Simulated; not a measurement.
# C₃H₁₂AsB: one molecule under many settings, part 2 of 2

Gaussian basis; the settings change from run to run. Earlier steps stand in the parts before.

## (6) wB97X/cc-pVDZ

Set apart from the defaults: multiplicity 3, restricted open-shell orbitals.

in.yaml

```yaml
crystal:
  periodic: [false, false, false]
  atoms:
    - {symbol: C, position_ang: [-0.161304, 1.119054, -1.291929]}
    - {symbol: B, position_ang: [0.160896, -0.110462, -0.312671]}
    - {symbol: C, position_ang: [1.690568, -0.261427, 0.147667]}
    - {symbol: C, position_ang: [-0.619344, -1.478250, -0.620546]}
    - {symbol: As, position_ang: [-0.831142, 0.562932, 1.610866]}
    - {symbol: H, position_ang: [0.276463, 2.072869, -0.979194]}
    - {symbol: H, position_ang: [0.286965, 0.882997, -2.266227]}
    - {symbol: H, position_ang: [-1.228143, 1.280021, -1.479377]}
    - {symbol: H, position_ang: [1.857535, -1.020588, 0.919026]}
    - {symbol: H, position_ang: [2.156205, 0.671433, 0.482593]}
    - {symbol: H, position_ang: [2.262256, -0.588903, -0.730887]}
    - {symbol: H, position_ang: [-1.692957, -1.356086, -0.798357]}
    - {symbol: H, position_ang: [-0.487148, -2.255223, 0.139744]}
    - {symbol: H, position_ang: [-0.201241, -1.887310, -1.549953]}
    - {symbol: H, position_ang: [-2.319249, 0.829603, 1.648241]}
    - {symbol: H, position_ang: [-0.771050, -0.310661, 2.843804]}
    - {symbol: H, position_ang: [-0.398211, 1.849503, 2.277304]}
basis:
  gaussian: {orbitals: cc-pVDZ}
magnetization: {spin_polarized: false, initial_magnetization: 2}
hamiltonian: {xc: {name: wB97X}}
output: {forces: true}
```

The run is started by

```
$ dft run in.yaml --threads 4 --pin off --events-out ev --progress --plain --max-ram 11315MiB
```

Log, shortened:

```text
Functional definition: wB97X
  name "wB97X"
  cite "Chai & Head-Gordon, J. Chem. Phys. 128, 084106 (2008) doi:10.1063/1.2834918"
  cite "Becke, J. Chem. Phys. 107, 8554 (1997) doi:10.1063/1.475007"
[...]
  # The coefficients of nought are those of the uniform gas.
[...]
      + exact_x_lr(omega)
[...]
      + integral(e_c_pw_opposite_spin*poly(b97_u_opposite, 1, cos1, cos2, cos3, cos4))
1365 factors; integrals over basis functions are off by at most 1.2e-3 eV
480 factors; integrals over basis functions are off by at most 5.0e-6 eV
[...]
mean field -64817.20645251 eV, -2381.9884024492 hartree, gradient 1.1e-7 eV, S^2 2.000000; 6 other end points of the search recorded, 0 dependent functions left out
[...]
reference -64817.20642320 eV, -2381.9884013722 hartree; 35, 33 occupied and 108, 110 virtual orbitals, 1365 factors
Total energy: -64817.20642320 eV, -2381.9884013722 hartree
[...]
Atom 7 at    -1.228143     1.280021    -1.479377 Å, force    -0.255844     0.039501    -0.077010 eV/Å
Atom 8 at     1.857535    -1.020588     0.919026 Å, force     0.064200    -0.199258     0.171471 eV/Å
Atom 9 at     2.156205     0.671433     0.482593 Å, force     0.126925     0.210631     0.054821 eV/Å
Atom 10 at     2.262256    -0.588903    -0.730887 Å, force    -0.042818    -0.122784    -0.401262 eV/Å
Atom 11 at    -1.692957    -1.356086    -0.798357 Å, force    -0.206400     0.028277    -0.034399 eV/Å
Atom 12 at    -0.487148    -2.255223     0.139744 Å, force     0.028932    -0.145481     0.148073 eV/Å
Atom 13 at    -0.201241    -1.887310    -1.549953 Å, force     0.334978    -0.004056    -0.437234 eV/Å
Atom 14 at    -2.319249     0.829603     1.648241 Å, force    -0.409167     0.795464    -0.872414 eV/Å
Atom 15 at    -0.771050    -0.310661     2.843804 Å, force     1.157903    -0.359389     0.372026 eV/Å
Atom 16 at    -0.398211     1.849503     2.277304 Å, force     0.803238     2.614637     1.478576 eV/Å
Dipole moment:    -0.004822    -0.079720    -0.070917 e Å
```

Run time: 5.9 min. Hardware: 4 threads of AMD EPYC, shared host; peak memory 0.8 GiB.

Largest force 3.246 eV/Å, dipole 0.51 D.

## (7) wB97/cc-pVTZ

This run has charge -1, multiplicity 2, finite nuclei.

Changes to in.yaml since step 6:

```diff
@@ -21,5 +21,6 @@
 basis:
-  gaussian: {orbitals: cc-pVDZ}
-magnetization: {spin_polarized: false, initial_magnetization: 2}
-hamiltonian: {xc: {name: wB97X}}
+  gaussian: {orbitals: cc-pVTZ, nuclear_model: gaussian}
+total_charge: -1
+magnetization: {spin_polarized: true, initial_magnetization: 1}
+hamiltonian: {xc: {name: wB97}}
 output: {forces: true}
```

Launched as before.

Log, shortened:

```text
Functional definition: wB97
  name "wB97"
  cite "Chai & Head-Gordon, J. Chem. Phys. 128, 084106 (2008) doi:10.1063/1.2834918"
  cite "Becke, J. Chem. Phys. 107, 8554 (1997) doi:10.1063/1.475007"
[...]
  # The coefficients of nought are those of the uniform gas.
[...]
      + integral(e_c_pw_opposite_spin*poly(b97_u_opposite, 1, cos1, cos2, cos3, cos4))
1795 factors; their error is unknown
599 factors; integrals over basis functions are off by at most 1.9e-5 eV
[...]
mean field -64827.79964453 eV, -2382.3776950756 hartree, gradient 5.5e-7 eV, S^2 0.752946; 6 other end points of the search recorded, 0 dependent functions left out
[...]
reference -64827.79963768 eV, -2382.3776948239 hartree; 35, 34 occupied and 296, 297 virtual orbitals, 1795 factors
Total energy: -64827.79963768 eV, -2382.3776948239 hartree
[...]
Atom 7 at    -1.228143     1.280021    -1.479377 Å, force    -0.017016     0.004105     0.077020 eV/Å
Atom 8 at     1.857535    -1.020588     0.919026 Å, force    -0.053916     0.031941     0.048183 eV/Å
Atom 9 at     2.156205     0.671433     0.482593 Å, force    -0.057727     0.013878     0.052571 eV/Å
Atom 10 at     2.262256    -0.588903    -0.730887 Å, force     0.241089    -0.100376    -0.224054 eV/Å
Atom 11 at    -1.692957    -1.356086    -0.798357 Å, force    -0.010770     0.038923     0.067953 eV/Å
Atom 12 at    -0.487148    -2.255223     0.139744 Å, force    -0.022896     0.048254     0.058686 eV/Å
Atom 13 at    -0.201241    -1.887310    -1.549953 Å, force     0.076968    -0.186287    -0.277505 eV/Å
Atom 14 at    -2.319249     0.829603     1.648241 Å, force    -1.391302     0.170989    -0.268528 eV/Å
Atom 15 at    -0.771050    -0.310661     2.843804 Å, force     0.220498    -1.013340     0.972766 eV/Å
Atom 16 at    -0.398211     1.849503     2.277304 Å, force     0.605825     1.222556     0.384035 eV/Å
Dipole moment:     0.152901    -0.104142    -0.296991 e Å
```

It took 4.6 min on 4 threads of AMD EPYC, shared host; peak memory 2.1 GiB.

Largest force 1.492 eV/Å, ⟨S²⟩ 0.753.

## (8) B3LYP5/def2-mTZVPP

Options: atoms shaken by 0.03 Å, high accuracy, the search for lower states set to off.

in.yaml

```yaml
crystal:
  periodic: [false, false, false]
  atoms:
    - {symbol: C, position_ang: [-0.177931, 1.117516, -1.331702]}
    - {symbol: B, position_ang: [0.185689, -0.138223, -0.283295]}
    - {symbol: C, position_ang: [1.692891, -0.265399, 0.145874]}
    - {symbol: C, position_ang: [-0.589940, -1.490447, -0.630344]}
    - {symbol: As, position_ang: [-0.844835, 0.535938, 1.595227]}
    - {symbol: H, position_ang: [0.280859, 2.085127, -0.980676]}
    - {symbol: H, position_ang: [0.239863, 0.870261, -2.226735]}
    - {symbol: H, position_ang: [-1.195415, 1.251684, -1.476871]}
    - {symbol: H, position_ang: [1.820992, -0.979183, 0.886521]}
    - {symbol: H, position_ang: [2.189054, 0.670529, 0.472498]}
    - {symbol: H, position_ang: [2.304354, -0.590562, -0.715347]}
    - {symbol: H, position_ang: [-1.702909, -1.335472, -0.831487]}
    - {symbol: H, position_ang: [-0.539348, -2.292679, 0.092681]}
    - {symbol: H, position_ang: [-0.168957, -1.806822, -1.567811]}
    - {symbol: H, position_ang: [-2.272750, 0.822895, 1.592587]}
    - {symbol: H, position_ang: [-0.809025, -0.307001, 2.849968]}
    - {symbol: H, position_ang: [-0.405770, 1.926546, 2.272959]}
basis:
  gaussian: {orbitals: def2-mTZVPP}
hamiltonian: {xc: {name: B3LYP5}}
accuracy: high
scf: {lower_state_search: off}
```

The command is unchanged.

Log, shortened:

```text
Functional definition: B3LYP5
  name "B3LYP5"
  cite "Stephens, Devlin, Chabalowski & Frisch, J. Phys. Chem. 98, 11623 (1994) doi:10.1021/j100096a001"
  cite "Becke, Phys. Rev. A 38, 3098 (1988) doi:10.1103/PhysRevA.38.3098"
  cite "Lee, Yang & Parr, Phys. Rev. B 37, 785 (1988) doi:10.1103/PhysRevB.37.785"
  cite "Vosko, Wilk & Nusair, Can. J. Phys. 58, 1200 (1980) doi:10.1139/p80-159"
[...]
3897 factors; integrals over basis functions are off by at most 5.0e-8 eV
[...]
mean field -64819.78864223 eV, -2382.0832961710 hartree, gradient 5.6e-8 eV, S^2 0.000000; 0 other end points of the search recorded, 0 dependent functions left out
reference -64819.78869232 eV, -2382.0832980120 hartree; 34, 34 occupied and 138, 138 virtual orbitals, 3897 factors
Total energy: -64819.78869232 eV, -2382.0832980120 hartree
Checks for a lower state left out: stability, starts, cluster_reference, orbital_swaps, neighbouring_geometries, increment
```

It took 16 s on 4 threads of AMD EPYC, shared host; peak memory 0.9 GiB.

## (9) B3LYP5/pcseg-2

in.yaml

```yaml
crystal:
  periodic: [false, false, false]
  atoms:
    - {symbol: C, position_ang: [-0.161304, 1.119054, -1.291929]}
    - {symbol: B, position_ang: [0.160896, -0.110462, -0.312671]}
    - {symbol: C, position_ang: [1.690568, -0.261427, 0.147667]}
    - {symbol: C, position_ang: [-0.619344, -1.478250, -0.620546]}
    - {symbol: As, position_ang: [-0.831142, 0.562932, 1.610866]}
    - {symbol: H, position_ang: [0.276463, 2.072869, -0.979194]}
    - {symbol: H, position_ang: [0.286965, 0.882997, -2.266227]}
    - {symbol: H, position_ang: [-1.228143, 1.280021, -1.479377]}
    - {symbol: H, position_ang: [1.857535, -1.020588, 0.919026]}
    - {symbol: H, position_ang: [2.156205, 0.671433, 0.482593]}
    - {symbol: H, position_ang: [2.262256, -0.588903, -0.730887]}
    - {symbol: H, position_ang: [-1.692957, -1.356086, -0.798357]}
    - {symbol: H, position_ang: [-0.487148, -2.255223, 0.139744]}
    - {symbol: H, position_ang: [-0.201241, -1.887310, -1.549953]}
    - {symbol: H, position_ang: [-2.319249, 0.829603, 1.648241]}
    - {symbol: H, position_ang: [-0.771050, -0.310661, 2.843804]}
    - {symbol: H, position_ang: [-0.398211, 1.849503, 2.277304]}
basis:
  gaussian: {orbitals: pcseg-2}
hamiltonian: {xc: {name: B3LYP5}}
```

The command is unchanged.

Log, shortened:

```text
Functional definition: B3LYP5
  name "B3LYP5"
  cite "Stephens, Devlin, Chabalowski & Frisch, J. Phys. Chem. 98, 11623 (1994) doi:10.1021/j100096a001"
  cite "Becke, Phys. Rev. A 38, 3098 (1988) doi:10.1103/PhysRevA.38.3098"
  cite "Lee, Yang & Parr, Phys. Rev. B 37, 785 (1988) doi:10.1103/PhysRevB.37.785"
  cite "Vosko, Wilk & Nusair, Can. J. Phys. 58, 1200 (1980) doi:10.1139/p80-159"
[...]
1681 factors; their error is unknown
[...]
mean field -64821.93921864 eV, -2382.1623283964 hartree, gradient 3.5e-5 eV, S^2 0.000000; 0 other end points of the search recorded, 0 dependent functions left out
reference -64821.93956881 eV, -2382.1623412652 hartree; 34, 34 occupied and 297, 297 virtual orbitals, 1681 factors
Total energy: -64821.93956881 eV, -2382.1623412652 hartree
```

Wall time 12 s (4 threads of AMD EPYC, shared host); peak memory 0.84 GiB.

## (10) RPA/6-31G

Set apart from the defaults: atoms shaken by 0.08 Å.

in.yaml

```yaml
crystal:
  periodic: [false, false, false]
  atoms:
    - {symbol: C, position_ang: [-0.104471, 1.061934, -1.330530]}
    - {symbol: B, position_ang: [0.153135, -0.123469, -0.252925]}
    - {symbol: C, position_ang: [1.719744, -0.293375, 0.053127]}
    - {symbol: C, position_ang: [-0.663834, -1.488423, -0.593073]}
    - {symbol: As, position_ang: [-0.769404, 0.530365, 1.569027]}
    - {symbol: H, position_ang: [0.332311, 2.057408, -0.930899]}
    - {symbol: H, position_ang: [0.421175, 0.887701, -2.244966]}
    - {symbol: H, position_ang: [-1.185407, 1.259236, -1.409451]}
    - {symbol: H, position_ang: [1.741642, -0.980258, 0.963089]}
    - {symbol: H, position_ang: [2.087957, 0.683637, 0.432721]}
    - {symbol: H, position_ang: [2.335151, -0.512367, -0.542226]}
    - {symbol: H, position_ang: [-1.752782, -1.440822, -0.735710]}
    - {symbol: H, position_ang: [-0.300301, -2.249664, 0.200511]}
    - {symbol: H, position_ang: [-0.074042, -1.963049, -1.617822]}
    - {symbol: H, position_ang: [-2.331234, 0.860513, 1.483985]}
    - {symbol: H, position_ang: [-0.726415, -0.392664, 2.864127]}
    - {symbol: H, position_ang: [-0.424340, 1.847212, 2.138668]}
basis:
  gaussian: {orbitals: 6-31G}
hamiltonian: {xc: {name: HF}}
correlation: {method: rpa}
```

The command is unchanged.

Log:

```text
Functional definition: HF
  name "HF"
  cite "Fock, Z. Phys. 61, 126 (1930) doi:10.1007/BF01340294"
  parent pbe
  exchange = exact_x
  correlation = 0
1141 factors; integrals over basis functions are off by at most 3.1e-4 eV
mean field evaluation 1: about -64730.0471 eV, gradient 3.6e1 eV
mean field evaluation 2: about -64730.1501 eV, gradient 3.6e1 eV
mean field evaluation 4: about -64734.1262 eV, gradient 3.0e0 eV
mean field evaluation 8: about -64734.1634 eV, gradient 1.5e-1 eV
mean field -64734.16347601 eV, -2378.9366293514 hartree, gradient 8.0e-6 eV, S^2 0.000000; 0 other end points of the search recorded, 0 dependent functions left out
13 core orbitals not correlated: weight in the atoms' cores, before any rotation towards them, 1.000 or more for the frozen orbitals, at most 0.000 for the correlated occupied ones
reference -64734.16347601 eV, -2378.9366293514 hartree; 21, 21 occupied and 55, 55 virtual orbitals, 1141 factors
Total energy: -64751.93784450 eV, -2379.5898253455 hartree
```

Wall time 2.6 s (4 threads of AMD EPYC, shared host).

## (11) All runs side by side

```
             level  charge  multiplicity               geometry  functions  energy (eV)     time
B3LYP/x2c-TZVPPall       0             1  relaxed, point charge        340   -65507.348     13 s
PBEsol/def2-mTZVPP       1             2   shaken, point charge        172   -64734.674     19 s
     wPBEh/cc-pVTZ       0             1                relaxed        331   -64814.582     23 s
   wB97M-V/pcseg-2       0             1                relaxed        331   -64820.489  4.1 min
     wB97X/cc-pVDZ       0             3                relaxed        143   -64817.206  5.9 min
      wB97/cc-pVTZ      -1             2                relaxed        331   -64827.800  4.6 min
B3LYP5/def2-mTZVPP       0             1                 shaken        172   -64819.789     16 s
    B3LYP5/pcseg-2       0             1                relaxed        331   -64821.940     12 s
         RPA/6-31G       0             1                 shaken         89   -64751.938    2.6 s
```

## (12) Summary of results

The summary covers parts 1 to 2.

| quantity | value |
| --- | --- |
| runs | 9 |
| quickest | RPA/6-31G, 2.6 s |
| slowest | wB97X/cc-pVDZ, 5.9 min |
| spread of total energies, same state and geometry | 7.4 eV |
| dipole, same state and geometry | 2.64 to 2.69 D |

wB97X/cc-pVDZ took 137 times as long as RPA/6-31G. The jobs differ in tasks and options as well as level. At the PBE0-D4/def2-TZVP geometry and in the same state, the sound runs without point charges leave forces up to 0.40 eV/Å (wB97M-V/pcseg-2).
